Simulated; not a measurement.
# Au: rattled cells, part 2 of 2

This session takes Au and sets out to see what random moves of the atoms cost.

DFT r2SCAN, scalar-relativistic, plane waves, PAW. Earlier steps stand in the parts before.

## Step 4: At rms move = 0.319 Å

Contents of input.yaml:

```yaml
crystal:
  lattice:
    - [-3.2568320792, 3.2860589678, -3.3407584605]
    - [3.3333109841, -3.3166290174, -3.447807415]
    - [-3.3399710635, -3.2927190472, 3.4172373654]
  atoms:
    - { symbol: Au, position: [0.4932113916, 0.5035143273, 0.5355962557] }
    - { symbol: Au, position: [0.4963845064, 0.4965768924, -0.0236609919] }
    - { symbol: Au, position: [0.0256159928, 0.5703449503, 0.5115503566] }
    - { symbol: Au, position: [0.0188470313, 0.5135312776, -0.0212824947] }
    - { symbol: Au, position: [0.4956522891, -0.0539206269, 0.5665852461] }
    - { symbol: Au, position: [0.4734847104, 0.0487996631, -0.005998464] }
    - { symbol: Au, position: [-0.0149481549, -0.0407168505, 0.4501565717] }
    - { symbol: Au, position: [0.0117522332, -0.0381296334, -0.0129464795] }
basis:
  ecutwfc: 500
kpoints:
  mp_grid: { grid: [10, 10, 10] }
hamiltonian:
  xc: r2scan
scf:
  occupations: { method: gaussian, width: 0.15 }
output:
  forces: true
  stress: true
  eigenvalues: true
```

The run is started by

```console
dft run input.yaml --threads 2 --pin off --max-ram 5120MiB --backend cpu --events-out ev --progress --plain --runs-dir out
```

Standard output:

```text
Warning: RAYON_NUM_THREADS=2 ignored (pool sized by the plan → 2); use --threads N
Engine: dft, aarch64-unknown-linux-gnu
Pseudopotentials: kind: paw
Pseudopotential: Au, paw, valence charge 19, recommended cutoff 500 eV (meta_gga), Au.paw
Functional definition: r2SCAN
  parameter k0 = 0.174
  parameter k1 = 0.065
  parameter a1 = 4.9479
  exchange = r2scan_x(k0 = k0, k1 = k1, a1 = a1)
  correlation = r2scan_c
Crystal: 8 atoms, lattice volume = 147.970 Å³
Basis set: ecut = 500 eV, 3745 PW (Γ), exchange–correlation on 180×180×180 points (64 copies of the dense FFT grid, shifted against one another)
Bands: 92, of which v1, the nominal top of the filled ones, is band 76 counted from 1 (75 counted from 0)
Symmetry: 1 space group operations
Space group: P1 (ITA 1), of the structure as read, at distance tolerance 5.3e-5 Å
k-points: 504 of 1000 (time reversal used)
Non-local potential: Au, projectors of the file, l = 0: 3, l = 1: 2, l = 2: 2, l = 3: 1
PAW form: soft (Blöchl's): semilocal exchange-correlation on the pseudo side does not see the compensation charge
PAW frozen core: Au, regenerated for the run's functional (the file was generated under x = pbe(κ = 0.804, μ = 0.2195149727645171), c = pbe(β = 0.06672455060314922))
PAW one-centre angular grid: Au, 590 points (default); XC on 160 Gauss nodes
Initial density: superposition of atomic densities (neutral atoms: chi_scale 0, normalization atom), corrected by the library's trained network
Initial wavefunctions: pseudopotential atomic-orbital guess
Functional: x = r2scan, c = r2scan; τ floored in thin density (d = 2e-4 eV/Å³)
SCF iter   1: F=—  HF=-105305.055773 eV  |F-HF|=—  |Δ(HF+E_count)|=         —  Δρ=1.44e-2  dr2=3.32e-1  dr2_τ=5.11e-2  ethr=1.77e-3  ⟨swp⟩=5.4  Hψ=153115  notcnv=0  defer=1865
preconditioner: auto → Kerker (q_TF=auto, 2.741 Å⁻¹)  [metal: Δε(μ)=0.002 eV  Ē_g=10.826 eV  σ=0.150 eV  W_gap=0.01  n_scr=54 (ndim 8)  ℏωp=28.6 eV  f_vac=0.000  D(μ)=3.03/eV (n_scr^D=18)]
SCF iter   2: F=—  HF=-105304.998597 eV  |F-HF|=—  |Δ(HF+E_count)|=   5.72e-2  Δρ=5.81e-3  dr2=4.87e-2  dr2_τ=8.71e-3  ethr=2.18e-4  ⟨swp⟩=2.4  Hψ=75862  notcnv=0  defer=2031
SCF iter   3: F=—  HF=-105305.000657 eV  |F-HF|=—  |Δ(HF+E_count)|=   2.06e-3  Δρ=2.12e-3  dr2=6.16e-3  dr2_τ=2.22e-4  ethr=3.21e-5  ⟨swp⟩=2.1  Hψ=57576  notcnv=0  defer=2031
SCF iter   4: F=—  HF=-105305.001930 eV  |F-HF|=—  |Δ(HF+E_count)|=   1.27e-3  Δρ=6.44e-4  dr2=4.18e-4  dr2_τ=4.66e-5  ethr=4.05e-6  ⟨swp⟩=2.0  Hψ=80210  notcnv=0  defer=2031
SCF iter   5: F=—  HF=-105305.002042 eV  |F-HF|=—  |Δ(HF+E_count)|=   1.12e-4  Δρ=1.60e-4  dr2=6.41e-5  dr2_τ=5.44e-6  ethr=2.75e-7  ⟨swp⟩=2.0  Hψ=64426  notcnv=0  defer=2031
SCF iter   6: F=—  HF=-105305.002260 eV  |F-HF|=—  |Δ(HF+E_count)|=   2.18e-4  Δρ=8.79e-5  dr2=1.73e-5  dr2_τ=7.77e-7  ethr=4.22e-8  ⟨swp⟩=2.1  Hψ=65040  notcnv=0  defer=2031
SCF iter   7: F=—  HF=-105305.002256 eV  |F-HF|=—  |Δ(HF+E_count)|=   3.35e-6  Δρ=1.73e-5  dr2=9.18e-7  dr2_τ=2.73e-8  ethr=1.14e-8  ⟨swp⟩=2.0  Hψ=63751  notcnv=0  defer=2031
SCF iter   8: F=-105305.002257 eV  HF=-105305.002257 eV  |F-HF|=7.74e-9  |Δ(HF+E_count)|=   2.18e-7  Δρ=5.53e-6  dr2=8.26e-8  dr2_τ=2.57e-9  ethr=6.58e-11  ⟨swp⟩=9.5  Hψ=259193  notcnv=0
SCF 1 converged in 8 iterations: F = -105305.002257 eV  dr2 = 8.26e-8
SCF converged after 8 iterations
Free energy (F): -105305.002257 eV
Harris-Foulkes:  -105305.002257 eV  (|F-HF|=7.74e-9)
Internal energy: -105304.967403 eV  (E = F + TS)
E sigma→0 (E₀):  -105304.984830 eV
Entropy (-TS):   -0.034854 eV (-4.357 meV/atom)
Fermi energy:    18.427983 eV
--- Per-component energies (eV) ---
  E_band       = -2104.410051
  E_kinetic    = 4853.073917
  E_local      = -15607.705620  (includes V_loc(G=0)·N_el)
  E_nonlocal   = 608.255572
  E_hartree    = 6668.072216
  E_xc         = -1745.506654
  E_vxc        = -2455.294191  (∫ρ·V_xc dr)
  E_paw        = -77852.340774  (= ΣΔE_a)
  E_vpaw       = -3006.665348  (= ΣTr[D̂ρ^β])
  E_aug_tail   = 0.006062  (compensation charges beyond the density's cutoff)
  E_vtau       = 167.776773  (kinetic-family band-sum trace: ∫τ·v_τ [+ j·A + Jᵃ·Aᵃ] dr)
  E_ewald      = -22227.411533
  E_core_change = -1.410590  (= ΣΔE_core)
  E_smearing   = -0.034854  (= −TS)
  E_closure    = 0.000000  (closes the sum)
  Σ components = -105305.002257   (vs F -105305.002257, Δ=0.00e0)
--- Forces (eV/Å), atoms counted from 1 ---
  atom   1  Au    -0.14980832     2.94635811     0.51779166
  atom   2  Au    -0.07376133    -1.19708630     0.37377037
  atom   3  Au    -0.70015647     1.97044315     3.04818363
  atom   4  Au    -0.65566183     0.81513987     1.05383523
  atom   5  Au     2.33608727     2.10711354    -4.52427244
  atom   6  Au    -4.25115530    -2.16209159     0.63356165
  atom   7  Au     1.82581849    -2.23898995    -1.35015814
  atom   8  Au     1.66861413    -2.24089991     0.24728890
  max |Σ_I F_I| component: 2.34e-5 eV/Å
--- Stress (GPa, compression-positive) ---
        7.802629      -1.677232      -5.442517
       -1.677232      10.479384      -1.992135
       -5.442517      -1.992135      11.083780
  P = ⅓ Tr σ = 9.7886 GPa (97.886 kbar)
--- Band table (eV; the first three rows and the last of 504) ---
  k-point 0: bands = ["-89.1785", "-89.1603", "-89.1452", "-89.1138", "-89.0880", "-89.0737", "-89.0292", "-88.9358", "-40.3810", "-40.2368", "-40.1972", "-40.1771", "-40.1352", "-40.1020", "-40.0581", "-40.0551", "-40.0249", "-39.9988", "-39.9790", "-39.9729", "-39.9314", "-39.9170", "-39.8967", "-39.8872", "-39.8578", "-39.8473", "-39.8441", "-39.8381", "-39.8281", "-39.7817", "-39.7794", "-39.7712", "8.9428", "11.0520", "11.1331", "11.2493", "11.3076", "11.3923", "11.4926", "11.5928", "11.7202", "12.1064", "12.2757", "12.4004", "12.4354", "12.5560", "12.6049", "13.1448", "13.4698", "13.7898", "14.5062", "14.7078", "14.7832", "14.9719", "14.9946", "15.0483", "15.1274", "15.2000", "15.2548", "15.3908", "15.4581", "15.5154", "15.6449", "15.6510", "15.9573", "16.0623", "16.2803", "16.3758", "16.5509", "16.5943", "16.6504", "16.7440", "16.8508", "18.2665", "18.3755", "18.5563", "18.6008", "18.6826", "18.8669", "20.9211", "21.1831", "21.4684", "21.6071", "21.8059", "22.0427", "25.2521", "25.8724", "25.9993", "27.0918", "31.6046", "31.8127", "31.9397"]
  k-point 1: bands = ["-89.1784", "-89.1604", "-89.1452", "-89.1138", "-89.0880", "-89.0738", "-89.0292", "-88.9358", "-40.3805", "-40.2353", "-40.1968", "-40.1766", "-40.1340", "-40.1007", "-40.0571", "-40.0544", "-40.0243", "-39.9987", "-39.9795", "-39.9732", "-39.9316", "-39.9179", "-39.8971", "-39.8865", "-39.8585", "-39.8489", "-39.8448", "-39.8383", "-39.8299", "-39.7819", "-39.7804", "-39.7718", "9.0284", "11.0678", "11.1780", "11.2757", "11.3469", "11.4513", "11.5328", "11.6246", "11.7503", "12.1164", "12.2908", "12.4221", "12.4652", "12.5731", "12.6461", "13.1358", "13.4771", "13.7991", "14.4186", "14.6357", "14.7346", "14.9026", "14.9434", "14.9962", "15.0934", "15.1435", "15.1651", "15.3457", "15.4603", "15.4975", "15.5904", "15.6661", "15.9356", "16.0020", "16.1693", "16.3051", "16.3726", "16.4948", "16.6040", "16.7405", "16.8280", "17.7510", "18.2600", "18.4591", "18.6681", "18.7767", "19.0658", "21.1247", "21.4543", "21.7067", "21.7987", "22.2170", "22.6495", "25.1072", "25.4112", "25.7389", "28.0045", "31.4193", "31.6829", "31.8500"]
  k-point 2: bands = ["-89.1783", "-89.1604", "-89.1452", "-89.1137", "-89.0879", "-89.0738", "-89.0293", "-88.9358", "-40.3792", "-40.2313", "-40.1958", "-40.1755", "-40.1309", "-40.0971", "-40.0547", "-40.0525", "-40.0224", "-39.9984", "-39.9807", "-39.9738", "-39.9320", "-39.9205", "-39.8985", "-39.8847", "-39.8603", "-39.8526", "-39.8468", "-39.8397", "-39.8340", "-39.7830", "-39.7820", "-39.7732", "9.2779", "11.1116", "11.2874", "11.3549", "11.4740", "11.5900", "11.6535", "11.7131", "11.8405", "12.1479", "12.3382", "12.4744", "12.5293", "12.6405", "12.7675", "13.1107", "13.4798", "13.8227", "14.1553", "14.4837", "14.5926", "14.6670", "14.7570", "14.7925", "14.9436", "15.0167", "15.0913", "15.2439", "15.3468", "15.4280", "15.5429", "15.6841", "15.7868", "15.8673", "15.9537", "16.0674", "16.1975", "16.2846", "16.4337", "16.5907", "16.7020", "16.8514", "18.2130", "18.4293", "18.7464", "18.9358", "19.5909", "21.5109", "22.0077", "22.3252", "22.4979", "22.9029", "24.0999", "24.2846", "25.1571", "25.9081", "29.1162", "30.7333", "30.8924", "31.1182"]
  k-point 503: bands = ["-89.1777", "-89.1606", "-89.1456", "-89.1135", "-89.0876", "-89.0742", "-89.0294", "-88.9359", "-40.3714", "-40.2117", "-40.1854", "-40.1638", "-40.0958", "-40.0797", "-40.0568", "-40.0295", "-40.0130", "-39.9978", "-39.9808", "-39.9671", "-39.9396", "-39.9190", "-39.9170", "-39.8978", "-39.8744", "-39.8660", "-39.8586", "-39.8479", "-39.8458", "-39.8090", "-39.7944", "-39.7818", "11.1500", "11.6761", "11.8681", "11.9249", "12.1760", "12.2026", "12.3886", "12.4184", "12.4988", "12.6583", "12.7139", "12.9284", "12.9684", "12.9777", "13.2041", "13.2226", "13.3273", "13.3642", "13.5690", "13.6549", "13.7238", "13.7661", "13.9692", "14.0233", "14.0756", "14.2631", "14.4053", "14.5900", "14.6881", "14.8932", "15.1136", "15.1737", "15.2402", "15.3445", "15.4710", "15.5534", "15.6315", "15.8440", "16.0015", "16.1051", "16.1730", "16.5086", "16.7028", "16.7199", "16.9519", "17.2567", "21.7230", "21.8926", "24.6046", "24.8010", "25.4925", "25.5339", "26.0051", "26.1867", "30.0182", "30.2427", "30.3846", "30.7102", "30.9056", "30.9493"]
```

It took 8.5 min on 2 threads of Arm Neoverse V2, shared host; peak memory 4.1 GiB.

## Step 5: Point rms move = 0.089 Å

Contents of input.yaml:

```yaml
crystal:
  lattice:
    - [-3.2824407184, 3.3148065272, -3.3747091251]
    - [3.2150850595, -3.2765754403, -3.2691223794]
    - [-3.2335884651, -3.3333099327, 3.3073534663]
  atoms:
    - { symbol: Au, position: [0.4997775033, 0.5098644856, 0.4836696754] }
    - { symbol: Au, position: [0.4950853843, 0.4958450552, -0.0048374215] }
    - { symbol: Au, position: [0.0073978481, 0.5143131608, 0.5020455478] }
    - { symbol: Au, position: [0.00365462, 0.5062461322, 0.0237494825] }
    - { symbol: Au, position: [0.4925638743, 0.0030637468, 0.5015007356] }
    - { symbol: Au, position: [0.4915288571, -0.0109122892, -0.0139297235] }
    - { symbol: Au, position: [0.0029854662, -0.0071044837, 0.4928282708] }
    - { symbol: Au, position: [0.0070064467, -0.0113158077, 0.0149734329] }
basis:
  ecutwfc: 500
kpoints:
  mp_grid: { grid: [10, 10, 10] }
hamiltonian:
  xc: r2scan
scf:
  occupations: { method: gaussian, width: 0.15 }
output:
  forces: true
  stress: true
  eigenvalues: true
```

The run is started by

```console
dft run input.yaml --threads 2 --pin off --max-ram 5120MiB --backend cpu --events-out ev --progress --plain --runs-dir out
```

Standard output:

```text
Warning: RAYON_NUM_THREADS=2 ignored (pool sized by the plan → 2); use --threads N
[... 9 set-up lines as earlier in the session ...]
Crystal: 8 atoms, lattice volume = 143.055 Å³
Basis set: ecut = 500 eV, 3613 PW (Γ), exchange–correlation on 180×180×180 points (64 copies of the dense FFT grid, shifted against one another)
Bands: 92, of which v1, the nominal top of the filled ones, is band 76 counted from 1 (75 counted from 0)
[... 1 set-up line as earlier in the session ...]
Space group: P1 (ITA 1), of the structure as read, at distance tolerance 5.2e-5 Å
k-points: 504 of 1000 (time reversal used)
[... 7 set-up lines as earlier in the session ...]
SCF iter   1: F=—  HF=-105307.695860 eV  |F-HF|=—  |Δ(HF+E_count)|=         —  Δρ=1.47e-2  dr2=3.25e-1  dr2_τ=3.05e-2  ethr=1.77e-3  ⟨swp⟩=5.0  Hψ=146060  notcnv=0  defer=1550
preconditioner: auto → Kerker (q_TF=auto, 2.756 Å⁻¹)  [metal: Δε(μ)=0.000 eV  Ē_g=10.912 eV  σ=0.150 eV  W_gap=0.00  n_scr=54 (ndim 8)  ℏωp=29.1 eV  f_vac=0.000  D(μ)=2.66/eV (n_scr^D=12)]
SCF iter   2: F=—  HF=-105307.633782 eV  |F-HF|=—  |Δ(HF+E_count)|=   6.21e-2  Δρ=5.79e-3  dr2=4.50e-2  dr2_τ=8.66e-3  ethr=2.14e-4  ⟨swp⟩=2.6  Hψ=73441  notcnv=0  defer=1832
SCF iter   3: F=—  HF=-105307.638430 eV  |F-HF|=—  |Δ(HF+E_count)|=   4.65e-3  Δρ=2.20e-3  dr2=5.50e-3  dr2_τ=2.26e-4  ethr=2.96e-5  ⟨swp⟩=2.0  Hψ=58335  notcnv=0  defer=1832
SCF iter   4: F=—  HF=-105307.640512 eV  |F-HF|=—  |Δ(HF+E_count)|=   2.08e-3  Δρ=6.35e-4  dr2=3.57e-4  dr2_τ=3.87e-5  ethr=3.62e-6  ⟨swp⟩=2.0  Hψ=80050  notcnv=0  defer=1832
SCF iter   5: F=—  HF=-105307.640634 eV  |F-HF|=—  |Δ(HF+E_count)|=   1.22e-4  Δρ=1.52e-4  dr2=3.95e-5  dr2_τ=2.39e-6  ethr=2.35e-7  ⟨swp⟩=2.9  Hψ=83632  notcnv=0  defer=1832
SCF iter   6: F=—  HF=-105307.640840 eV  |F-HF|=—  |Δ(HF+E_count)|=   2.06e-4  Δρ=3.70e-5  dr2=2.29e-6  dr2_τ=5.78e-8  ethr=2.60e-8  ⟨swp⟩=2.0  Hψ=63959  notcnv=0  defer=1832
```

Run time: 7.2 min. Hardware: 2 threads of Arm Neoverse V2, shared host.

It was stopped at the time limit.

## Step 6: All points together

```
             point  energy above the reference (meV/cell)  pressure (GPa)  largest force (eV/Å)
rms move = 0.319 Å                                 2839.1             9.8                  5.51
```

## Step 7: Outcome

What follows sums up all 2 parts.

```
         quantity                                  value
  points finished                                      1
costliest of them  2839.1 meV/cell at rms move = 0.319 Å
```

What this shows: These few points are not enough to trace the curve. The runs treat Au without spin-orbit coupling.
